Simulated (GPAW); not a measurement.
Runs of GPAW 26.7.0 on GaGe3. Symmetry: P6_3/mmc, No. 194, hexagonal system. Conventional cell: a = 5.985 Å, b = 5.985 Å, c = 5.035 Å, α = 90.00°, β = 90.00°, γ = 120.00°. Ge (site symmetry mm2) has 8 Ge at 2.94 to 3.05 Å and 4 Ga at 2.99 to 3.07 Å as nearest neighbours. Around Ga (site symmetry -6m2) lie 12 Ge at 2.99 to 3.07 Å. The cell comes from a database or a generator and needn't be the stable form of this composition.

| level | gap on the mesh (eV) | pressure (GPa) | relaxed volume (Å³/atom) |
| --- | --- | --- | --- |
| PBEsol+D3 | none | 0.0 | 17.67 |
| PBEsol+D3(BJ)+ATM | none | 0.0 | (a) |
| PBEsol | none | 0.0 | (b) |
| PBEsol+D4 | none | 0.0 | 17.57 |
| PBEsol+D3(BJ) | none | 0.0 | 17.34 |

Alike in all rows: task relaxation of cell and atoms; potentials or basis PAW data sets generated in the run's folder for this functional, pw; no spin polarisation; cell relaxed; k mesh 4 × 4 × 4; cutoff (eV) 600; smearing fermi-dirac 0.05 eV.

Q: Fill in the values left out.

A: (a) 17.43; (b) 18.07.

Caveats: the real-space grid changes only in steps as the cell moves; pairwise dispersion overbinds metals, which lowers pressure and volume (some runs).

A k mesh can miss the band edges, and the runs leave out spin-orbit coupling on Ga, Ge.

A gap of «none» marks a metal or a gap under the smearing width.

Cost: 5 timed runs behind this (inputs of 8 atoms) took 4.2 to 5.7 min of wall time each (median 4.6 min), on one thread of Arm Neoverse V2. Among them: PBEsol cell relaxation, 4.2 min; PBEsol+D3 cell relaxation, 4.5 min; PBEsol+D3(BJ) cell relaxation, 4.6 min; PBEsol+D4 cell relaxation, 5.7 min. Each time covers all that its run computed. The hosts were shared with other jobs, which can slow a run.
